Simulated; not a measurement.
# F on a MgO(111) slab cut from the Fm-3m phase: a line through a two-coordinate scan

Aim: follow the energy of F on a MgO(111) slab cut from the Fm-3m phase (6 atoms of substrate and one adsorbate in a 1 × 1 cell) along one coordinate, position of F7 along the long diagonal of the hexagonal surface cell, from above Mg6, with the other held at height of F7 above the plane of Mg6 = 1.32 Å.

The COD cell was measured well above room temperature, so it is larger than a cold one.

Computed with an electronic-structure code (DFT PBE, scalar-relativistic, plane waves, PAW, unless a step's input says otherwise).

16 further runs of the same task are left out: 1 that didn't finish, 15 set aside as unsound or not needed.

**1. Starting point**

It takes space group Cm (No. 8, monoclinic). The conventional cell has a = 5.211 Å, b = 3.009 Å, c = 23.079 Å, α = 90.00°, β = 90.00°, γ = 90.00°. O (site symmetry m) has 3 Mg at 2.13 Å as nearest neighbours. Mg (site symmetry m) is surrounded by 6 O at 2.13 Å. O (site symmetry m) is surrounded by 6 Mg at 2.07 to 2.13 Å. Mg (site symmetry m) is surrounded by 6 O at 2.07 to 2.22 Å. Around O (site symmetry m) lie 6 Mg at 2.07 to 2.22 Å. Around Mg (site symmetry m) lie 1 F at 1.44 Å and 3 O at 2.07 Å. F (site symmetry m) is surrounded by 1 Mg at 1.44 Å.

Structure file:

```cif
data_structure
_symmetry_space_group_name_H-M 'P 1'
_symmetry_Int_Tables_number 1
_cell_length_a 3.0086
_cell_length_b 3.0086
_cell_length_c 23.0790
_cell_angle_alpha 90.000
_cell_angle_beta 90.000
_cell_angle_gamma 120.000
_cell_volume 180.91
loop_
_atom_site_label
_atom_site_type_symbol
_atom_site_fract_x
_atom_site_fract_y
_atom_site_fract_z
_atom_site_occupancy
O1 O 0.33333 0.66667 0.17332 1
Mg1 Mg 0.66667 0.33333 0.22654 1
O2 O 0.00000 0.00000 0.27976 1
Mg2 Mg 0.33333 0.66667 0.32819 1
O3 O 0.66667 0.33333 0.38785 1
Mg3 Mg 0.00000 0.00000 0.43672 1
F1 F 0.11111 0.88889 0.49391 1
```

This is the geometry of the first run shown, built on a cell relaxed beforehand with the same method.

**2. The scan**

Atoms count from 1 in the order of the input.

F is moved along a line over the surface and along the normal, above a rigid substrate.

First coordinate, position of F7 along the long diagonal of the hexagonal surface cell, from above Mg6: 9 values from 0.00 to 4.63 Å, periodic. Second coordinate, height of F7 above the plane of Mg6: 8 values from 0.51 to 3.73 Å.

Nothing else is relaxed. Points are written as (first, second).

**3. Point (0.58 Å, 1.32 Å)**

The cell repeats along c, and a dipole correction in the vacuum removes the field between the copies.

Contents of input.yaml:

```yaml
crystal:
  lattice:
    - [3.0085896295, 0.0, 0.0]
    - [-1.5042948148, 2.6055150487, 0.0]
    - [0.0, 0.0, 23.0790062001]
  atoms:
    - { symbol: O, position: [0.3333333333, 0.6666666667, 0.1733176882] }
    - { symbol: Mg, position: [0.6666666667, 0.3333333333, 0.2265371189] }
    - { symbol: O, position: [0.0, 0.0, 0.2797565497] }
    - { symbol: Mg, position: [0.3333333333, 0.6666666667, 0.3281913936] }
    - { symbol: O, position: [0.6666666667, 0.3333333333, 0.3878542222] }
    - { symbol: Mg, position: [0.0, 0.0, 0.4367175134] }
    - { symbol: F, position: [0.1111111111, -0.1111111111, 0.4939123505], spin: 1.0 }
basis:
  ecutwfc: 420
kpoints:
  mp_grid: { grid: [9, 9, 1] }
hamiltonian:
  xc: pbe
  pseudopotentials: { kind: paw, paw: { folder: soft_1 } }
scf:
  occupations: { method: gaussian, width: 0.05 }
output:
  forces: true
  eigenvalues: true
  populations: true
magnetization:
  spin_polarized: true
efield:
  axis: 3
  dipole_correction: true
  ramp_width: 0.04
```

On the command line:

```sh
dft run input.yaml --threads 2 --pin off --max-ram 6144MiB --backend cpu --events-out ev --progress --plain --runs-dir out
```

Output:

```text
Warning: RAYON_NUM_THREADS=2 ignored (pool sized by the plan → 2); use --threads N
Engine: dft, aarch64-unknown-linux-gnu
Pseudopotentials: kind: paw
Pseudopotential: O, paw, valence charge 6, recommended cutoff 420 eV (normal), <dir>
Pseudopotential: Mg, paw, valence charge 10, recommended cutoff 420 eV (normal), <dir>
Pseudopotential: F, paw, valence charge 7, recommended cutoff 420 eV (normal), <dir>
Functional definition: PBE
  parameter kappa = 0.804
  parameter beta = 0.06672455060314922
  exchange = pbe_x(kappa = kappa, mu = beta*pi^2/3)
  correlation = pbe_c(beta = beta)
Crystal: 7 atoms, lattice volume = 180.915 Å³
Basis set: ecut = 420 eV, 3413 PW (Γ), exchange–correlation on 48×48×320 points (8 copies of the dense FFT grid, shifted against one another)
Bands: 35, of which v1, the nominal top of the filled ones, is band 28 counted from 1 (27 counted from 0)
Symmetry: 2 space group operations
k-points: 25 of 81 (time reversal used)
Non-local potential: O, projectors of the file, l = 0: 2, l = 1: 2, l = 2: 1
Non-local potential: Mg, projectors of the file, l = 0: 3, l = 1: 2, l = 2: 1
Non-local potential: F, projectors of the file, l = 0: 2, l = 1: 2, l = 2: 1
PAW form: soft (Blöchl's): semilocal exchange-correlation on the pseudo side does not see the compensation charge
PAW one-centre angular grid: O, 110 points (default); XC on 64 Gauss nodes
PAW one-centre angular grid: Mg, 110 points (default); XC on 64 Gauss nodes
PAW one-centre angular grid: F, 110 points (default); XC on 64 Gauss nodes
Initial density: superposition of atomic densities (neutral atoms: chi_scale 0, normalization atom)
Starting moments: Σ|m| = 1 μB on 1 of 7 sites
Initial wavefunctions: pseudopotential atomic-orbital guess
Functional: x = pbe(κ = 0.804, μ = 0.2195149727645171), c = pbe(β = 0.06672455060314922)
SCF iter   1: F=—  HF=-8289.180921 eV  |F-HF|=—  |Δ(HF+E_count)|=         —  Δρ=6.67e-2 (↑4.20e-2 ↓6.67e-2)  dr2=1.70e1  dr2_m=1.16e0  M=-0.000 μB ∫|m|=0.130 μB  β_m=0.30  ethr=3.10e-3  p=0.000 e·Å  D=5.30e-6 V/Å  ΔV_dip=-0.00 eV  dr2_dipole=2.03e-1  V_vac-E_F(+/−)=11.13/11.13 eV  ⟨swp⟩=10.0  Hψ=9736  notcnv=0  defer=7
efield: sawtooth ramp at fractional position 0.8136 (placed from the atoms, in the widest stretch of the axis that holds none; the zero of the levels goes with the place), width 0.0400; the density the first Hamiltonian is built on has a dipole p = 0.000 e·Å; the dipole correction subtracts the counter field D = 5.30e-6 V/Å, which shifts the + side's vacuum level by -0.00 eV against the − side's; the planar-averaged density in the ramp window peaks in size at 9.0e-6 e/Å³
preconditioner: auto → LDOS  [metal: Δε(μ)=0.038 eV  Ē_g=16.612 eV  σ=0.050 eV  W_gap=0.40  n_scr=16 (ndim 8)  ℏωp=15.4 eV  f_vac=0.574  D(μ)=4.89/eV (n_scr^D=16)]
spin=Collinear: LDOS preconditioning applied to the charge; magnetization (m = ρ↑ − ρ↓) channel mixes plain (no charge-response kernel on spin).
SCF iter   2: F=—  HF=-8286.793780 eV  |F-HF|=—  |Δ(HF+E_count)|=    2.39e0  Δρ=4.97e-2 (↑3.81e-2 ↓4.97e-2)  dr2=5.82e1  dr2_m=1.93e-1  M=1.000 μB ∫|m|=1.015 μB  β_m=1.00  ethr=3.10e-3  p=-0.138 e·Å  D=-1.38e-1 V/Å  ΔV_dip=3.17 eV  dr2_dipole=2.49e1  V_vac-E_F(+/−)=12.00/8.82 eV  ⟨swp⟩=3.7  Hψ=3812  notcnv=0  defer=100  κ⁻¹=1.0e0(r=1)
SCF iter   3: F=—  HF=-8285.431334 eV  |F-HF|=—  |Δ(HF+E_count)|=    1.36e0  Δρ=4.69e-2 (↑2.05e-2 ↓4.69e-2)  dr2=4.66e0  dr2_m=1.28e0  M=0.001 μB ∫|m|=0.133 μB  β_m=0.30  ethr=3.10e-3  p=0.107 e·Å  D=1.07e-1 V/Å  ΔV_dip=-2.48 eV  dr2_dipole=6.37e-1  V_vac-E_F(+/−)=8.00/10.49 eV  ⟨swp⟩=3.7  Hψ=3486  notcnv=0  defer=88  κ⁻¹=1.9e-2(r=2)
SCF iter   4: F=—  HF=-8285.070083 eV  |F-HF|=—  |Δ(HF+E_count)|=   3.61e-1  Δρ=2.82e-2 (↑1.85e-2 ↓2.82e-2)  dr2=2.52e0  dr2_m=6.57e-1  M=0.001 μB ∫|m|=0.108 μB  β_m=0.30  ethr=3.10e-3  p=0.175 e·Å  D=1.75e-1 V/Å  ΔV_dip=-4.04 eV  dr2_dipole=9.11e-1  V_vac-E_F(+/−)=6.22/10.26 eV  ⟨swp⟩=2.8  Hψ=3264  notcnv=0  defer=102  κ⁻¹=2.3e-3(r=3)
SCF iter   5: F=—  HF=-8284.917316 eV  |F-HF|=—  |Δ(HF+E_count)|=   1.53e-1  Δρ=1.97e-2 (↑1.24e-2 ↓1.97e-2)  dr2=1.57e0  dr2_m=3.42e-1  M=0.002 μB ∫|m|=0.092 μB  β_m=0.30  ethr=3.10e-3  p=0.139 e·Å  D=1.39e-1 V/Å  ΔV_dip=-3.21 eV  dr2_dipole=6.68e-1  V_vac-E_F(+/−)=7.05/10.26 eV  ⟨swp⟩=2.2  Hψ=2165  notcnv=0  defer=91  κ⁻¹=1.5e-4(r=4)
SCF iter   6: F=—  HF=-8284.689578 eV  |F-HF|=—  |Δ(HF+E_count)|=   2.28e-1  Δρ=1.33e-2 (↑8.49e-3 ↓1.33e-2)  dr2=8.00e-1  dr2_m=1.79e-1  M=0.007 μB ∫|m|=0.073 μB  β_m=0.30  ethr=2.86e-3  p=0.057 e·Å  D=5.74e-2 V/Å  ΔV_dip=-1.32 eV  dr2_dipole=3.70e-1  V_vac-E_F(+/−)=8.89/10.22 eV  ⟨swp⟩=2.1  Hψ=2421  notcnv=0  defer=113  κ⁻¹=1.5e-5(r=5)
SCF iter   7: F=—  HF=-8284.576623 eV  |F-HF|=—  |Δ(HF+E_count)|=   1.13e-1  Δρ=1.02e-2 (↑5.68e-3 ↓1.02e-2)  dr2=4.78e-1  dr2_m=9.55e-2  M=0.017 μB ∫|m|=0.068 μB  β_m=0.32  ethr=1.45e-3  p=-0.003 e·Å  D=-3.46e-3 V/Å  ΔV_dip=0.08 eV  dr2_dipole=2.18e-1  V_vac-E_F(+/−)=10.28/10.20 eV  ⟨swp⟩=2.3  Hψ=2438  notcnv=0  defer=128
Mixer restart at iter 7: flushing history
spin-set hold released at iteration 7 (site moments contracting): the magnetisation degrees of freedom join the quasi-Newton model from the next iteration; the mixer history was flushed
SCF iter   8: F=—  HF=-8285.053849 eV  |F-HF|=—  |Δ(HF+E_count)|=   4.77e-1  Δρ=5.16e-2 (↑2.71e-2 ↓5.16e-2)  dr2=5.29e1  dr2_m=4.65e-1  M=0.769 μB ∫|m|=0.776 μB  β_m=0.05  ethr=8.69e-4  p=-0.092 e·Å  D=-9.25e-2 V/Å  ΔV_dip=2.13 eV  dr2_dipole=2.36e1  V_vac-E_F(+/−)=11.68/9.55 eV  ⟨swp⟩=3.1  Hψ=2919  notcnv=0  defer=123  recentre
density mixer auto → msr1: a metal under ldos (density of states about μ 2.01 of a free-electron gas's, 16 screened modes)
SCF iter   9: F=—  HF=-8284.574525 eV  |F-HF|=—  |Δ(HF+E_count)|=   4.79e-1  Δρ=9.76e-3 (↑5.44e-3 ↓9.76e-3)  dr2=4.70e-1  dr2_m=8.77e-2  M=0.020 μB ∫|m|=0.069 μB  β_m=0.02  ethr=8.69e-4  p=-0.005 e·Å  D=-5.35e-3 V/Å  ΔV_dip=0.12 eV  dr2_dipole=2.16e-1  V_vac-E_F(+/−)=10.30/10.17 eV  ⟨swp⟩=2.7  Hψ=2755  notcnv=0  defer=126
[... 18 lines left out ...]
SCF iter  28: F=-8284.743929 eV  HF=-8284.748871 eV  |F-HF|=4.94e-3  |Δ(HF+E_count)|=   1.59e-3  Δρ=6.93e-4 (↑6.93e-4 ↓2.33e-4)  dr2=3.68e-3  dr2_m=1.94e-4  M=0.880 μB ∫|m|=1.021 μB  β_m=0.70  ethr=1.34e-4  p=-0.085 e·Å  D=-8.51e-2 V/Å  ΔV_dip=1.96 eV  dr2_dipole=1.58e-3  V_vac-E_F(+/−)=11.48/9.52 eV  ⟨swp⟩=1.7  Hψ=1972  notcnv=0  defer=136
SCF iter  29: F=-8284.746255 eV  HF=-8284.748882 eV  |F-HF|=2.63e-3  |Δ(HF+E_count)|=   1.14e-5  Δρ=3.18e-4 (↑3.18e-4 ↓3.04e-4)  dr2=1.86e-3  dr2_m=9.96e-5  M=0.901 μB ∫|m|=1.028 μB  β_m=0.85  ethr=6.69e-6  p=-0.084 e·Å  D=-8.37e-2 V/Å  ΔV_dip=1.93 eV  dr2_dipole=8.60e-4  V_vac-E_F(+/−)=11.46/9.53 eV  ⟨swp⟩=2.0  Hψ=2076  notcnv=0  defer=136
SCF iter  30: F=-8284.748429 eV  HF=-8284.748874 eV  |F-HF|=4.45e-4  |Δ(HF+E_count)|=   8.38e-6  Δρ=1.85e-4 (↑1.85e-4 ↓1.40e-4)  dr2=3.36e-4  dr2_m=2.35e-5  M=0.894 μB ∫|m|=1.028 μB  β_m=0.70  ethr=3.39e-6  p=-0.084 e·Å  D=-8.42e-2 V/Å  ΔV_dip=1.94 eV  dr2_dipole=1.38e-4  V_vac-E_F(+/−)=11.47/9.53 eV  ⟨swp⟩=1.7  Hψ=1739  notcnv=0  defer=136
SCF iter  31: F=-8284.748856 eV  HF=-8284.748875 eV  |F-HF|=1.88e-5  |Δ(HF+E_count)|=   7.00e-7  Δρ=3.95e-5 (↑3.95e-5 ↓2.96e-5)  dr2=1.65e-5  dr2_m=4.41e-7  M=0.889 μB ∫|m|=1.028 μB  β_m=0.70  ethr=6.11e-7  p=-0.084 e·Å  D=-8.43e-2 V/Å  ΔV_dip=1.95 eV  dr2_dipole=6.89e-6  V_vac-E_F(+/−)=11.47/9.52 eV  ⟨swp⟩=1.5  Hψ=1734  notcnv=0  defer=136
SCF iter  32: F=-8284.748854 eV  HF=-8284.748876 eV  |F-HF|=2.25e-5  |Δ(HF+E_count)|=   1.51e-6  Δρ=2.47e-5 (↑2.16e-5 ↓2.47e-5)  dr2=1.64e-5  dr2_m=1.82e-7  M=0.889 μB ∫|m|=1.028 μB  β_m=0.70  ethr=3.00e-8  p=-0.084 e·Å  D=-8.44e-2 V/Å  ΔV_dip=1.95 eV  dr2_dipole=7.68e-6  V_vac-E_F(+/−)=11.47/9.52 eV  ⟨swp⟩=2.0  Hψ=2286  notcnv=0  defer=136
SCF iter  33: F=-8284.748869 eV  HF=-8284.748877 eV  |F-HF|=8.08e-6  |Δ(HF+E_count)|=   5.92e-7  Δρ=1.52e-5 (↑1.35e-5 ↓1.52e-5)  dr2=5.97e-6  dr2_m=7.21e-8  M=0.889 μB ∫|m|=1.028 μB  β_m=0.74  ethr=2.99e-8  p=-0.084 e·Å  D=-8.43e-2 V/Å  ΔV_dip=1.95 eV  dr2_dipole=2.70e-6  V_vac-E_F(+/−)=11.47/9.52 eV  ⟨swp⟩=1.1  Hψ=1622  notcnv=0  defer=136
SCF iter  34: F=-8284.748877 eV  HF=-8284.748877 eV  |F-HF|=2.67e-8  |Δ(HF+E_count)|=   2.51e-7  Δρ=2.92e-6 (↑2.13e-6 ↓2.92e-6)  dr2=9.44e-8  dr2_m=3.88e-9  M=0.890 μB ∫|m|=1.028 μB  β_m=0.65  ethr=1.82e-10  p=-0.084 e·Å  D=-8.43e-2 V/Å  ΔV_dip=1.95 eV  dr2_dipole=4.18e-8  V_vac-E_F(+/−)=11.47/9.52 eV  ⟨swp⟩=15.4  Hψ=10757  notcnv=0
iter 35 met the thresholds in force, and the SCF goes on: an eigenvalue changes by 3.41 meV, over its tolerance of 0.50 meV (output.eigenvalues, Limitations)
SCF iter  35: F=-8284.748877 eV  HF=-8284.748877 eV  |F-HF|=7.23e-9  |Δ(HF+E_count)|=   9.53e-8  Δρ=7.11e-7 (↑7.11e-7 ↓5.42e-7)  dr2=2.40e-9  dr2_m=4.79e-10  M=0.890 μB ∫|m|=1.028 μB  β_m=0.69  ethr=1.72e-10  p=-0.084 e·Å  D=-8.43e-2 V/Å  ΔV_dip=1.95 eV  dr2_dipole=1.01e-9  V_vac-E_F(+/−)=11.47/9.52 eV  ⟨swp⟩=6.3  Hψ=5279  notcnv=0
SCF iter  36: F=-8284.748877 eV  HF=-8284.748877 eV  |F-HF|=2.23e-9  |Δ(HF+E_count)|=   6.87e-9  Δρ=2.84e-7 (↑2.84e-7 ↓2.59e-7)  dr2=9.14e-10  dr2_m=6.75e-11  M=0.890 μB ∫|m|=1.028 μB  ethr=4.36e-12  p=-0.084 e·Å  D=-8.43e-2 V/Å  ΔV_dip=1.95 eV  dr2_dipole=4.08e-10  V_vac-E_F(+/−)=11.47/9.52 eV  ⟨swp⟩=3.1  Hψ=4361  notcnv=0
SCF 1 converged in 36 iterations: F = -8284.748877 eV  dr2 = 9.14e-10
at 2 of the mixer's solves, the last at iteration 19, it left a direction of its history that read negative out of its fit and stepped the other way along it
SCF converged after 36 iterations
an eigenvalue changed by more than its tolerance at an iteration that met the thresholds in force, so the SCF went on 1 time: the last check found none over its tolerance
Magnetization: 0.8900 μB (27.9450 up, 27.0550 down)
Absolute magnetization: 1.0282 μB (∫|ρ↑−ρ↓|, with the PAW one-centre terms)
Spin contamination: 0.0596 ħ² per cell (⟨S²⟩ above its minimum at these occupations)
Per-site moments (μB) at R_I (Å): [(0.8456018894452347, 0.8775500776359972), (0.0026326558302585956, 0.8775500776359972), (0.007418257664460487, 0.8520640009813137), (-7.075214876496534e-5, 0.8520640009813137), (0.001165413357762548, 0.8542782063865028), (-7.987988824874117e-5, 0.5945790614826478), (-0.0388400071460794, 0.5945790614826478)]
Free energy (F): -8284.748877 eV
Harris-Foulkes:  -8284.748877 eV  (|F-HF|=2.23e-9)
Internal energy: -8284.745805 eV  (E = F + TS)
E sigma→0 (E₀):  -8284.747341 eV
Entropy (-TS):   -0.003072 eV (-0.439 meV/atom)
Fermi energy:    -4.040707 eV
Dipole field:    D = -0.084347 V/Å  (p = -0.084330 e·Å, saw-weighted, corrected)
Work function:   Φ+ = 11.4691 eV   Φ− = 9.5224 eV
Levels:          The Fermi level and band energies are counted from a zero that moves with the ramp; work functions are not
--- Per-component energies (eV) ---
  E_band       = -1544.580182
  E_kinetic    = 924.031535
  E_local      = -60467.295203  (includes V_loc(G=0)·N_el)
  E_nonlocal   = 830.890593
  E_hartree    = 28987.608205
  E_xc         = -376.360929
  E_vxc        = -481.947180  (∫ρ·V_xc dr)
  E_paw        = -1592.765550  (= ΣΔE_a)
  E_vpaw       = -325.619796  (= ΣTr[D̂ρ^β])
  E_aug_tail   = 0.002538  (compensation charges beyond the density's cutoff)
  E_efield     = 0.003556  (sawtooth field / dipole correction)
  E_vefield    = 0.140636  (∫n·V_field dr)
  E_ewald      = 23409.139449
  E_smearing   = -0.003072  (= −TS)
  E_closure    = -0.000000  (closes the sum)
  Σ components = -8284.748877   (vs F -8284.748877, Δ=0.00e0)
--- Forces (eV/Å), atoms counted from 1 ---
  atom   1  O      0.00020035    -0.00011567     0.76657986
  atom   2  Mg    -0.00018933     0.00010931    -1.48615702
  atom   3  O     -0.00177794     0.00102650    -0.02741959
  atom   4  Mg    -0.00325899     0.00188158     1.52571392
  atom   5  O     -0.03632850     0.02097427    -1.02451367
  atom   6  Mg    -6.12124146     3.53410041   -13.52204999
  atom   7  F      6.16260377    -3.55798095    13.76787209
  max |Σ_I F_I| component: 2.56e-5 eV/Å
--- Band table (eV; the first three rows and the last of 50) ---
  k-point 0 ↑: bands = ["-77.2811", "-77.0866", "-75.3906", "-44.0512", "-44.0139", "-44.0136", "-43.8423", "-43.8221", "-43.8221", "-42.3803", "-42.1085", "-42.0943", "-23.4004", "-21.9036", "-20.8537", "-20.6410", "-8.5902", "-6.7239", "-5.6645", "-5.6642", "-5.0992", "-4.9774", "-4.9767", "-4.6394", "-4.6241", "-4.4651", "-4.0461", "-3.9686", "0.2759", "1.8987", "3.9163", "4.4763", "5.5468", "6.6527", "7.2161"]
  k-point 1 ↑: bands = ["-77.2805", "-77.0860", "-75.3900", "-44.0498", "-44.0206", "-44.0152", "-43.8412", "-43.8286", "-43.8236", "-42.3797", "-42.1142", "-42.0962", "-23.3695", "-21.8084", "-20.7875", "-20.5869", "-8.4694", "-6.8309", "-6.0305", "-5.7468", "-5.3374", "-5.2782", "-5.0328", "-4.8217", "-4.7141", "-4.4545", "-4.1945", "-4.0576", "0.8440", "2.3412", "4.2885", "4.7759", "5.7951", "6.8861", "7.3653"]
  k-point 2 ↑: bands = ["-77.2790", "-77.0845", "-75.3885", "-44.0465", "-44.0372", "-44.0191", "-43.8452", "-43.8382", "-43.8273", "-42.3785", "-42.1295", "-42.1000", "-23.2910", "-21.5558", "-20.6219", "-20.4382", "-8.1759", "-7.5346", "-6.4752", "-6.2067", "-5.9460", "-5.7618", "-5.1709", "-4.9220", "-4.8502", "-4.6618", "-4.3995", "-4.1510", "2.0126", "3.2425", "5.0378", "5.3979", "6.4202", "7.0189", "7.5880"]
  k-point 24 ↓: bands = ["-77.2763", "-77.0825", "-75.3857", "-44.0698", "-44.0388", "-44.0268", "-43.8748", "-43.8366", "-43.8337", "-42.3843", "-42.1376", "-42.1217", "-23.2270", "-21.0068", "-20.0875", "-18.8517", "-9.0602", "-8.2006", "-7.0147", "-6.2623", "-6.1597", "-5.5993", "-5.3815", "-5.2388", "-4.4329", "-4.4218", "-4.2584", "-3.6165", "3.4344", "4.2667", "5.2826", "6.2076", "6.6751", "7.4994", "8.3526"]
--- Löwdin populations: 7 sites ---
  site symbol       q [e]    m [muB]
     0      O      6.7423     0.9592
     1     Mg      8.4519    -0.0204
     2      O      7.3967     0.0082
     3     Mg      8.4730    -0.0006
     4      O      7.3772     0.0013
     5     Mg      8.3808     0.0007
     6      F      7.7375    -0.0519
  spilling = 0.008010 (of n_electrons = 55.000000)
```

Run time: 85 s. Hardware: 2 threads of Arm Neoverse N1, shared host; peak memory 0.54 GiB.

Read from this run: work function 11.47 eV (top face), 9.52 eV (bottom face); dipole along +c -0.084 e·Å per cell.

(Continued in part 2 of 4.)
